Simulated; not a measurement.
# Ge3Sb2Te6: In on a Sb site, part 2 of 4

What does In on a Sb site do to the electrons of Ge3Sb2Te6 (R3m host)? The defect is relaxed in a supercell and its densities are compared with the perfect crystal's.

DFT PBE, scalar-relativistic, plane waves, PAW. Earlier steps stand in the parts before.

## (3) Relaxing the defect cell

Atoms within 3.2 Å of the site are nudged at random by about 0.03 Å, and the nearest get small starting moments, so that symmetry and spin can break.

Changes to input.yaml since step 2:

```diff
@@ -18,3 +18,3 @@
     - { symbol: Ge, position: [0.178698, 0.178698, 0.927812] }
-    - { symbol: Sb, position: [0.542228, 0.542228, 0.746632] }
+    - { symbol: In, position: [0.5426814489, 0.5415278377, 0.7468397167], spin: 0.5 }
     - { symbol: Sb, position: [0.542228, 0.042228, 0.746632] }
@@ -31,5 +31,5 @@
     - { symbol: Te, position: [0.862194, 0.862194, 0.826836] }
-    - { symbol: Te, position: [0.862194, 0.362194, 0.826836] }
-    - { symbol: Te, position: [0.362194, 0.862194, 0.826836] }
-    - { symbol: Te, position: [0.362194, 0.362194, 0.826836] }
+    - { symbol: Te, position: [0.8628210127, 0.3615806698, 0.8262135337], spin: 0.5 }
+    - { symbol: Te, position: [0.365372724, 0.8557426157, 0.827416253], spin: 0.5 }
+    - { symbol: Te, position: [0.3580936196, 0.3610287538, 0.8282073739], spin: 0.5 }
     - { symbol: Te, position: [0.948262, 0.948262, 0.310428] }
@@ -50,2 +50,4 @@
     - { symbol: Te, position: [0.310522, 0.310522, 0.136868] }
+magnetization:
+  spin_polarized: true
 basis:
@@ -63,5 +65,10 @@
   stress: false
-  eigenvalues: true
+  eigenvalues: false
   bader: false
-  write_density: true
+  write_density: false
   volumetric_format: npy
+  populations: true
+relax:
+  adjacent_minimum: "off"
+  max_steps: 30
+  f_tol: 0.05
```

On the command line:

```
$ dft run input.yaml --threads 8 --pin off --max-ram 16384MiB --backend cpu --events-out ev --progress --plain --runs-dir out
```

Log:

```text
settings of this run that can trade accuracy for cost: output.eigenvalues: false. Do not mix this run's numbers with those of runs without the same settings; the input reference describes each key
Warning: RAYON_NUM_THREADS=8 ignored (pool sized by the plan → 8); use --threads N
Engine: dft, aarch64-unknown-linux-gnu
[... 2 set-up lines as earlier in the session ...]
Pseudopotential: In, paw, valence charge 13, recommended cutoff 420 eV (normal), In.paw
[... 3 set-up lines as earlier in the session ...]
  parameter kappa = 0.804
  parameter beta = 0.06672455060314922
  exchange = pbe_x(kappa = kappa, mu = beta*pi^2/3)
  correlation = pbe_c(beta = beta)
Crystal: 44 atoms, lattice volume = 1360.329 Å³
Basis set: ecut = 420 eV, 26641 PW (Γ), exchange–correlation on 120×120×300 points (8 copies of the dense FFT grid, shifted against one another)
Bands: 404, of which v1, the nominal top of the filled ones, is band 335 counted from 1 (334 counted from 0)
Symmetry: 1 space group operations
Space group: P1 (ITA 1), of the structure as read, at distance tolerance 1.1e-4 Å
Magnetic group: BNS 1.1 (UNI 1), of the structure as read, at distance tolerance 1.1e-4 Å
k-points: 4
Non-local potential: Ge, projectors of the file, l = 0: 2, l = 1: 2, l = 2: 3, l = 3: 1
Non-local potential: In, projectors of the file, l = 0: 2, l = 1: 2, l = 2: 2, l = 3: 2
Non-local potential: Sb, projectors of the file, l = 0: 2, l = 1: 2, l = 2: 2, l = 3: 2
Non-local potential: Te, projectors of the file, l = 0: 2, l = 1: 2, l = 2: 2, l = 3: 2
PAW form: soft (Blöchl's): semilocal exchange-correlation on the pseudo side does not see the compensation charge
PAW one-centre angular grid: Ge, 590 points (default); XC on 64 Gauss nodes
PAW one-centre angular grid: In, 590 points (default); XC on 64 Gauss nodes
PAW one-centre angular grid: Sb, 590 points (default); XC on 64 Gauss nodes
PAW one-centre angular grid: Te, 590 points (default); XC on 64 Gauss nodes
Initial density: superposition of atomic densities (chi_scale 0.1, normalization cell)
Starting moments: Σ|m| = 2 μB on 4 of 44 sites
Initial wavefunctions: pseudopotential atomic-orbital guess
Functional: x = pbe(κ = 0.804, μ = 0.2195149727645171), c = pbe(β = 0.06672455060314922)
iter 1 solved again at ethr=2.17e-3 eV; its pass at ethr=3.10e-3 eV (dr2=1.46e1 eV) is discarded
SCF iter   1: F=—  HF=-270053.913328 eV  |F-HF|=—  |Δ(HF+E_count)|=         —  Δρ=1.06e-2 (↑1.06e-2 ↓1.05e-2)  dr2=1.44e1  dr2_m=6.34e-1  M=0.006 μB ∫|m|=0.252 μB  β_m=0.30  ethr=2.17e-3  ⟨swp⟩=1.9  Hψ=15689  notcnv=0
preconditioner: auto → Resta (q_TF=auto, 2.425 Å⁻¹)  ε∞=4.3  [insulator: Δε(μ)=0.160 eV  Ē_g=8.620 eV  σ=0.050 eV  W_gap=0.98  n_scr=334 (ndim 8)  ℏωp=15.6 eV  f_vac=0.008  D(μ)=0.48/eV (n_scr^D=0)  ε∞_Penn≈4.3]
spin=Collinear: Resta preconditioning applied to the charge; magnetization (m = ρ↑ − ρ↓) channel mixes plain (no charge-response kernel on spin).
SCF iter   2: F=—  HF=-270053.251287 eV  |F-HF|=—  |Δ(HF+E_count)|=   6.62e-1  Δρ=7.66e-3 (↑7.66e-3 ↓7.61e-3)  dr2=7.29e0  dr2_m=3.15e-1  M=0.080 μB ∫|m|=0.188 μB  β_m=0.30  ethr=2.14e-3  ⟨swp⟩=2.0  Hψ=7492  notcnv=0  defer=124
preconditioner: auto → Kerker (q_TF=auto, 2.425 Å⁻¹)  [metal: Δε(μ)=0.022 eV  Ē_g=8.609 eV  σ=0.050 eV  W_gap=0.24  n_scr=334 (ndim 8)  ℏωp=15.6 eV  f_vac=0.009  D(μ)=19.09/eV (n_scr^D=90)]
spin=Collinear: Kerker preconditioning applied to the charge; magnetization (m = ρ↑ − ρ↓) channel mixes plain (no charge-response kernel on spin).
SCF iter   3: F=—  HF=-270053.076831 eV  |F-HF|=—  |Δ(HF+E_count)|=   1.74e-1  Δρ=5.98e-3 (↑5.98e-3 ↓5.96e-3)  dr2=2.21e0  dr2_m=1.57e-1  M=0.026 μB ∫|m|=0.150 μB  β_m=0.30  ethr=1.09e-3  ⟨swp⟩=2.0  Hψ=2782  notcnv=0  defer=229
SCF iter   4: F=—  HF=-270052.958728 eV  |F-HF|=—  |Δ(HF+E_count)|=   1.18e-1  Δρ=2.80e-3 (↑2.67e-3 ↓2.80e-3)  dr2=1.44e0  dr2_m=7.83e-2  M=0.023 μB ∫|m|=0.115 μB  β_m=0.30  ethr=3.30e-4  ⟨swp⟩=3.2  Hψ=3655  notcnv=0  defer=434
SCF iter   5: F=—  HF=-270052.918220 eV  |F-HF|=—  |Δ(HF+E_count)|=   4.05e-2  Δρ=1.98e-3 (↑1.88e-3 ↓1.98e-3)  dr2=1.48e-1  dr2_m=3.92e-2  M=0.004 μB ∫|m|=0.094 μB  β_m=0.30  ethr=2.14e-4  ⟨swp⟩=1.2  Hψ=3729  notcnv=0  defer=472
SCF iter   6: F=—  HF=-270052.925597 eV  |F-HF|=—  |Δ(HF+E_count)|=   7.38e-3  Δρ=1.30e-3 (↑1.30e-3 ↓1.27e-3)  dr2=3.48e-2  dr2_m=1.96e-2  M=0.004 μB ∫|m|=0.073 μB  β_m=0.30  ethr=2.21e-5  ⟨swp⟩=2.0  Hψ=3602  notcnv=0  defer=472
SCF iter   7: F=—  HF=-270052.927466 eV  |F-HF|=—  |Δ(HF+E_count)|=   1.87e-3  Δρ=9.29e-4 (↑9.29e-4 ↓9.05e-4)  dr2=2.42e-2  dr2_m=9.78e-3  M=0.002 μB ∫|m|=0.057 μB  β_m=0.30  ethr=5.20e-6  ⟨swp⟩=1.8  Hψ=3098  notcnv=0  defer=472
SCF iter   8: F=—  HF=-270052.927991 eV  |F-HF|=—  |Δ(HF+E_count)|=   5.25e-4  Δρ=6.44e-4 (↑6.37e-4 ↓6.44e-4)  dr2=2.82e-3  dr2_m=4.89e-3  M=0.002 μB ∫|m|=0.045 μB  β_m=0.30  ethr=3.61e-6  ⟨swp⟩=2.0  Hψ=4690  notcnv=0  defer=472
SCF iter   9: F=—  HF=-270052.928460 eV  |F-HF|=—  |Δ(HF+E_count)|=   4.69e-4  Δρ=4.55e-4 (↑4.47e-4 ↓4.55e-4)  dr2=1.61e-3  dr2_m=2.45e-3  M=0.001 μB ∫|m|=0.036 μB  β_m=0.30  ethr=4.21e-7  ⟨swp⟩=2.0  Hψ=4040  notcnv=0  defer=472
Mixer restart at iter 9: flushing history
spin-set hold released at iteration 9 (site moments contracting): the magnetisation degrees of freedom join the quasi-Newton model from the next iteration; the mixer history was flushed
SCF iter  10: F=—  HF=-270052.928666 eV  |F-HF|=—  |Δ(HF+E_count)|=   2.05e-4  Δρ=3.22e-4 (↑3.17e-4 ↓3.22e-4)  dr2=1.27e-3  dr2_m=1.23e-3  M=0.001 μB ∫|m|=0.028 μB  β_m=0.65  ethr=2.40e-7  ⟨swp⟩=1.0  Hψ=2760  notcnv=0  defer=472
preconditioner: auto → Resta (q_TF=auto, 2.425 Å⁻¹)  ε∞=4.3  [insulator: Δε(μ)=0.152 eV  Ē_g=8.604 eV  σ=0.050 eV  W_gap=0.97  n_scr=334 (ndim 8)  ℏωp=15.6 eV  f_vac=0.018  D(μ)=2.09/eV (n_scr^D=2)  ε∞_Penn≈4.3]
spin=Collinear: Resta preconditioning applied to the charge; magnetization (m = ρ↑ − ρ↓) channel mixes plain (no charge-response kernel on spin).
SCF iter  11: F=—  HF=-270052.929100 eV  |F-HF|=—  |Δ(HF+E_count)|=   4.35e-4  Δρ=4.73e-5 (↑3.93e-5 ↓4.73e-5)  dr2=3.04e-3  dr2_m=2.05e-6  M=0.000 μB ∫|m|=0.007 μB  β_m=0.49  ethr=1.89e-7  ⟨swp⟩=2.0  Hψ=3363  notcnv=0  defer=472
SCF iter  12: F=—  HF=-270052.928973 eV  |F-HF|=—  |Δ(HF+E_count)|=   1.27e-4  Δρ=2.16e-5 (↑2.16e-5 ↓2.05e-5)  dr2=1.48e-4  dr2_m=2.09e-6  M=0.000 μB ∫|m|=0.007 μB  β_m=0.53  ethr=1.89e-7  ⟨swp⟩=2.0  Hψ=3180  notcnv=0  defer=472
SCF iter  13: F=—  HF=-270052.928982 eV  |F-HF|=—  |Δ(HF+E_count)|=   8.75e-6  Δρ=1.22e-5 (↑1.19e-5 ↓1.22e-5)  dr2=1.84e-5  dr2_m=6.43e-7  M=0.000 μB ∫|m|=0.004 μB  β_m=0.70  ethr=9.33e-9  ⟨swp⟩=2.0  Hψ=6928  notcnv=0
SCF iter  14: F=-270052.928947 eV  HF=-270052.928995 eV  |F-HF|=4.79e-5  |Δ(HF+E_count)|=   1.24e-5  Δρ=6.53e-6 (↑6.53e-6 ↓6.24e-6)  dr2=5.28e-5  dr2_m=6.57e-8  M=-0.000 μB ∫|m|=0.002 μB  ethr=2.75e-9  ⟨swp⟩=2.4  Hψ=6093  notcnv=0
WARN: the starting moments were not kept: the SCF closed with an absolute magnetisation of 1.5e-3 μB, where they sum to 2 μB in size (4 sites). That is at most 0.1 of that sum. Measured as dr2_m measures the in/out step, that magnetisation stands 1.5e-8 eV from none, at or under the dr2_threshold of 6.3e-5 eV: it is no larger than a step whose dr2_m would equal this threshold. The system may hold no moment; this SCF shows only that its start led to no more than that. To try another start: raise the starting moments (crystal.atoms[].spin, magnetization.per_species, magnetization.initial_magnetization, or on a non-collinear deck that types none of these the spinor_matrix: blocks that start its atoms; where the total moment is fixed, keep their sum and leave initial_magnetization as it is; typed ones take the place of any that the run laid by itself, positive ones on a crystal's lanthanoids without a Hubbard term where scf.initial_density.shell_occupations: [] is typed) or, if the notice of its spin-set hold's release reads "site moments contracting" or "site moments show no strong build", lengthen the hold (scf.mixing.spin_hold: { on: { confirm: 4 } }). Each may lead to a state that holds a moment. A second SCF, from the converged charge density, with the starting moments and any scf.initial_density.shell_occupations laid on it anew, would have followed, and was not run: the deck does not ask for one (magnetization.retry_lost_moments is false, the default). To let it run, set magnetization.retry_lost_moments: true and run the deck again, where that key's refused combinations let it; where memory then withholds it, that run's warning says so.
SCF 1 converged in 14 iterations: F = -270052.928947 eV  dr2 = 5.28e-5
relax step   1: F+E_penalty+E_count = -270052.92894666 eV  Δ(F+E_penalty+E_count) = +0.000e0 eV  max|allowed force component| = 3.585e-1 eV/Å  Δτ_max = 0.0000 Å  (14 SCF iters, dr2 threshold 6.25e-5 eV, accepted)
[... 18 lines left out ...]
relax step   2: F+E_penalty+E_count = -270053.01500006 eV  Δ(F+E_penalty+E_count) = -8.605e-2 eV  max|allowed force component| = 1.940e-1 eV/Å  Δτ_max = 0.0948 Å  (9 SCF iters, dr2 threshold 8.03e-6 eV, accepted)
[... 29 lines left out ...]
relax step   4: F+E_penalty+E_count = -270053.06649926 eV  Δ(F+E_penalty+E_count) = -4.611e-3 eV  max|allowed force component| = 2.977e-2 eV/Å  Δτ_max = 0.0215 Å  (9 SCF iters, accepted)
SCF converged after 9 iterations
Magnetization: 0.0000 μB (335.0000 up, 335.0000 down)
Absolute magnetization: 0.0000 μB (∫|ρ↑−ρ↓|, with the PAW one-centre terms)
Spin contamination: 0.0000 ħ² per cell (⟨S²⟩ above its minimum at these occupations)
Per-site moments (μB) at R_I (Å): [(9.824534863423537e-8, 1.1677130703536747), (6.474094496864204e-8, 1.1669854516901261), (6.602145447232271e-8, 1.1669850157579096), (1.2884177493049418e-7, 1.1757148126721106), (1.3515379091569706e-7, 1.1635042809271519), (7.939613552965867e-8, 1.163883210866395), (8.124914292055779e-8, 1.1637006634889469), (5.480874148577111e-8, 1.1568236286151632), (-1.7642172838150926e-7, 1.1585385861784685), (-2.1456944198574868e-7, 1.157262844187245), (-2.3249686236389702e-7, 1.1574475789804501), (-3.27044724035227e-7, 1.1789536928640718), (2.0694609774494654e-7, 1.2658848664208697), (-1.9641313710191984e-7, 1.2200148664958974), (-2.0611386301828532e-7, 1.2199249552951636), (-1.8255140152709008e-7, 1.2232016436746425), (7.909859099955875e-7, 1.2689507080321416), (5.535062115504634e-8, 1.242036274345784), (5.6414483615736284e-8, 1.2422084874152333), (1.0285683172996188e-7, 1.242388385350945), (-3.0488511970149755e-7, 1.2798772211615872), (-3.4149429395760514e-7, 1.2799138705050077), (-3.41190043261512e-7, 1.2802540622274008), (6.081112296579543e-9, 1.3103742703523262), (9.223527973861759e-8, 1.2415690562457813), (3.403461449815316e-7, 1.2199249552951636), (3.2660818362828156e-7, 1.2200148664958974), (2.798781783976085e-7, 1.2221926178470444), (-1.1893581941223044e-7, 1.1677130703536747), (-1.2458791904768796e-7, 1.1677719093922576), (-1.2113595846492774e-7, 1.1676513298441409), (-1.0198280695780455e-7, 1.1669850157579096), (1.4932915992357777e-7, 1.1674900125860654), (3.2694179378838797e-7, 1.1582495839789095), (3.268628288125083e-7, 1.158271515459327), (3.4686051376235785e-7, 1.157262844187245), (-9.894140125496875e-8, 1.2488692659721843), (-8.917986701648964e-8, 1.2428488281929213), (-8.494270313267919e-8, 1.242388385350945), (-2.7993629675582037e-8, 1.242036274345784), (-1.931874977881081e-7, 1.1635042809271519), (-2.587156676281463e-7, 1.1635651830071139), (-2.585079503779999e-7, 1.1637258169000206), (-1.799704307198e-7, 1.1568236286151632)]
Free energy (F): -270053.066499 eV
Harris-Foulkes:  -270053.066499 eV  (|F-HF|=4.07e-10)
Internal energy: -270053.062734 eV  (E = F + TS)
E sigma→0 (E₀):  -270053.064617 eV
Entropy (-TS):   -0.003765 eV (-0.086 meV/atom)
Fermi energy:    8.618800 eV
--- Per-component energies (eV) ---
  E_band       = -9549.848958
  E_kinetic    = 7308.720809
  E_local      = -73527.179134  (includes V_loc(G=0)·N_el)
  E_nonlocal   = 418.566446
  E_hartree    = 38394.602701
  E_xc         = -5059.534004
  E_vxc        = -4024.249284  (∫ρ·V_xc dr)
  E_paw        = -172248.914382  (= ΣΔE_a)
  E_vpaw       = -16514.910188  (= ΣTr[D̂ρ^β])
  E_aug_tail   = -0.001293  (compensation charges beyond the density's cutoff)
  E_ewald      = -65339.323877
  E_smearing   = -0.003765  (= −TS)
  E_closure    = -0.000000  (closes the sum)
  Σ components = -270053.066499   (vs F -270053.066499, Δ=0.00e0)
--- Forces (eV/Å), atoms counted from 1 ---
  atom   1  Ge    -0.00066384     0.00315676    -0.00436532
  atom   2  Ge     0.00075762     0.00023984    -0.00725292
  atom   3  Ge    -0.00088929     0.00081377    -0.00594666
  atom   4  Ge     0.00046532     0.00184593     0.00998089
  atom   5  Ge     0.00073843    -0.00205177    -0.00211318
  atom   6  Ge    -0.00640734     0.00015490    -0.00292380
  atom   7  Ge     0.00659536    -0.00084783    -0.00160608
  atom   8  Ge    -0.00070518     0.00372097    -0.01065511
  atom   9  Ge    -0.00454774    -0.01244021     0.01118538
  atom  10  Ge    -0.00712522     0.01275246     0.00819069
  atom  11  Ge     0.00931967     0.01288109     0.00793232
  atom  12  Ge    -0.00632305     0.00520144    -0.01954199
  atom  13  In     0.00151660     0.00246828    -0.02097175
  atom  14  Sb     0.01178271     0.00428987     0.00604936
  atom  15  Sb    -0.01144336     0.00283465     0.00548798
  atom  16  Sb    -0.00062963    -0.00680874     0.00424537
  atom  17  Sb    -0.00081054     0.00344087     0.02977540
  atom  18  Sb     0.00358007     0.00777834    -0.00582672
  atom  19  Sb    -0.00308947     0.00648587    -0.00746205
  atom  20  Sb    -0.00230254    -0.00221570    -0.00852593
  atom  21  Te     0.00026373    -0.00444823    -0.00372696
  atom  22  Te     0.00055036    -0.00238927    -0.00223296
  atom  23  Te     0.00312448    -0.00235161     0.00064374
  atom  24  Te    -0.00166890    -0.00329712     0.02064641
  atom  25  Te     0.00284645    -0.00274604     0.00131150
  atom  26  Te    -0.00898394    -0.00444931     0.00118694
  atom  27  Te     0.00778992    -0.00542898     0.00062934
  atom  28  Te    -0.00036049     0.00925535     0.00133819
  atom  29  Te    -0.00025061    -0.00082233    -0.00505991
  atom  30  Te     0.00346883     0.00017155     0.00502631
  atom  31  Te    -0.00314629     0.00029108     0.00486382
  atom  32  Te     0.00035668    -0.00374375     0.00387446
  atom  33  Te    -0.00180829     0.00054028     0.00096142
  atom  34  Te    -0.00181127    -0.00779203    -0.00616410
  atom  35  Te     0.00947445    -0.00862187    -0.00355763
  atom  36  Te    -0.00003454     0.00206408    -0.00379946
  atom  37  Te    -0.00058857    -0.00280780     0.01009497
  atom  38  Te     0.00777103     0.00033707    -0.01041921
  atom  39  Te    -0.00640871     0.00045992    -0.01257518
  atom  40  Te     0.00028749    -0.00780258    -0.01096582
  atom  41  Te     0.00062414     0.00177815     0.00596269
  atom  42  Te    -0.00000268    -0.00150020     0.00466648
  atom  43  Te    -0.00015821    -0.00263984     0.00443660
  atom  44  Te    -0.00115351     0.00223990     0.00723683
  max |Σ_I F_I| component: 3.43e-5 eV/Å
--- Relaxed structure (4 steps of the walk, 4 accepted, 0 SCFs on fresh bases) ---
  F+E_penalty+E_count = -270053.06649926 eV   max|allowed force component| = 2.977e-2 eV/Å
  atoms:
    - { symbol: Ge, position: [0.7710543407004018, 0.7709062290136997, 0.37261456749209526] }
    - { symbol: Ge, position: [0.7714981630582809, 0.2702040151228717, 0.37202494366155126] }
    - { symbol: Ge, position: [0.27046201790022, 0.7712874007590136, 0.3719773165009665] }
    - { symbol: Ge, position: [0.27095518597303725, 0.2706666461305296, 0.37407352648776715] }
    - { symbol: Ge, position: [0.6337823989371894, 0.6335220786730975, 0.20207661105268376] }
    - { symbol: Ge, position: [0.6313467099292918, 0.13375876322694913, 0.2015652122215584] }
    - { symbol: Ge, position: [0.1339179627060466, 0.6311183788331312, 0.2015668642747262] }
    - { symbol: Ge, position: [0.13597735042329748, 0.13588200435524547, 0.20023251485974855] }
    - { symbol: Ge, position: [0.6782586648212072, 0.6786501669542342, 0.9316064126054434] }
    - { symbol: Ge, position: [0.678483767062744, 0.1762384526376407, 0.9326068493376207] }
    - { symbol: Ge, position: [0.17639659734020952, 0.678365216801766, 0.9325690610529035] }
    - { symbol: Ge, position: [0.17880829046311913, 0.17912666184746823, 0.9262409917330293] }
    - { symbol: In, position: [0.5427160598603351, 0.5423933408008443, 0.7426552510144293] }
    - { symbol: Sb, position: [0.5379181254055213, 0.0429246459665997, 0.749948578657916] }
    - { symbol: Sb, position: [0.04328924570973064, 0.5375175640989189, 0.7499372965239968] }
    - { symbol: Sb, position: [0.04342186007365925, 0.043203346900930945, 0.7498524866873973] }
    - { symbol: Sb, position: [0.9066915283647705, 0.9064962474950025, 0.5619202425583972] }
    - { symbol: Sb, position: [0.9066903573816709, 0.4064188997679381, 0.5583294638236019] }
    - { symbol: Sb, position: [0.40674584048258755, 0.906357757883906, 0.558367040538684] }
    - { symbol: Sb, position: [0.40656583013757447, 0.4063835966445621, 0.5585913422126304] }
    - { symbol: Te, position: [0.7264648997340165, 0.7261575580785903, 0.650308990807692] }
    - { symbol: Te, position: [0.7257484496102992, 0.22290047335432572, 0.6503013422023708] }
    - { symbol: Te, position: [0.22333662222821318, 0.7253456739147589, 0.6502610566988499] }
    - { symbol: Te, position: [0.22474034676962024, 0.22456713053206007, 0.651814964256421] }
    - { symbol: Te, position: [0.8621152955871405, 0.8616621716981189, 0.8283955494506622] }
    - { symbol: Te, position: [0.8624876814312056, 0.3620017898170399, 0.8272249678984392] }
    - { symbol: Te, position: [0.36223668902738576, 0.8622370351906565, 0.8272276522691827] }
    - { symbol: Te, position: [0.3616942914777601, 0.36139410599739097, 0.8273049217341715] }
    - { symbol: Te, position: [0.9477530914394894, 0.9475946799683863, 0.3067043900098388] }
    - { symbol: Te, position: [0.9480347235860528, 0.44881752705445804, 0.3074000127234947] }
    - { symbol: Te, position: [0.4490768496514296, 0.9478073081644808, 0.30737508794582047] }
    - { symbol: Te, position: [0.4487331367125369, 0.44843538971060437, 0.3075219861078692] }
    - { symbol: Te, position: [0.5010871858648165, 0.5011197448743754, 0.9964880926152067] }
    - { symbol: Te, position: [0.49929759822337755, 0.0006568443076222785, 0.9947690834232472] }
    - { symbol: Te, position: [0.0006852674740653042, 0.49926300198624407, 0.9947022562091611] }
    - { symbol: Te, position: [0.0019620929523323782, 0.0018462717543612783, 0.9946723649474316] }
    - { symbol: Te, position: [0.5869748034366129, 0.5867931259790795, 0.476703954071382] }
    - { symbol: Te, position: [0.5851809043665275, 0.08792730003570155, 0.4775128148833357] }
    - { symbol: Te, position: [0.08824601015195391, 0.5848647418928485, 0.47753479729501186] }
    - { symbol: Te, position: [0.08841970644237684, 0.08807727185115899, 0.47734924196295647] }
    - { symbol: Te, position: [0.8108472178568283, 0.8106160298230484, 0.13791677974413405] }
    - { symbol: Te, position: [0.8107347390154547, 0.3096743808243958, 0.13784320808424597] }
    - { symbol: Te, position: [0.3098292750951796, 0.8105310859499152, 0.13787037566011068] }
    - { symbol: Te, position: [0.31148763033443433, 0.31135382032603315, 0.1355884130018155] }
--- Löwdin populations: 44 sites ---
  site symbol       q [e]    m [muB]
     0     Ge     14.1221     0.0000
     1     Ge     14.1202     0.0000
     2     Ge     14.1202     0.0000
     3     Ge     14.1110     0.0000
     4     Ge     14.1216     0.0000
     5     Ge     14.1204     0.0000
     6     Ge     14.1205     0.0000
     7     Ge     14.1166     0.0000
     8     Ge     14.1424    -0.0000
     9     Ge     14.1420    -0.0000
    10     Ge     14.1421    -0.0000
    11     Ge     14.1302    -0.0000
    12     In     13.1740     0.0000
    13     Sb     14.7182    -0.0000
    14     Sb     14.7181    -0.0000
    15     Sb     14.7198    -0.0000
    16     Sb     14.7423     0.0000
    17     Sb     14.7097     0.0000
    18     Sb     14.7097     0.0000
    19     Sb     14.7083     0.0000
    20     Te     16.1412    -0.0000
    21     Te     16.1396    -0.0000
    22     Te     16.1395    -0.0000
    23     Te     16.1917     0.0000
    24     Te     15.9481     0.0000
    25     Te     15.9373     0.0000
    26     Te     15.9378     0.0000
    27     Te     15.9407     0.0000
    28     Te     15.8193    -0.0000
    29     Te     15.8220    -0.0000
    30     Te     15.8217    -0.0000
    31     Te     15.8198    -0.0000
    32     Te     15.8580     0.0000
    33     Te     15.8788     0.0000
    34     Te     15.8788     0.0000
    35     Te     15.8760     0.0000
    36     Te     15.9979    -0.0000
    37     Te     16.0268    -0.0000
    38     Te     16.0265    -0.0000
    39     Te     16.0222    -0.0000
    40     Te     15.9087    -0.0000
    41     Te     15.8914    -0.0000
    42     Te     15.8915    -0.0000
    43     Te     15.8933    -0.0000
  spilling = 0.002212 (of n_electrons = 670.000000)
settings of this run that can trade accuracy for cost: output.eigenvalues: false. Do not mix this run's numbers with those of runs without the same settings; the input reference describes each key
```

Wall time 4.2 min (8 threads of Arm Neoverse V2, shared host); peak memory 11 GiB.

```csv
step,energy from step 1 (eV),largest force component (eV/Å)
1,0.000,0.359
2,-0.086,0.194
3,-0.133,0.057
4,-0.138,0.030
```

(Continued in part 3 of 4.)
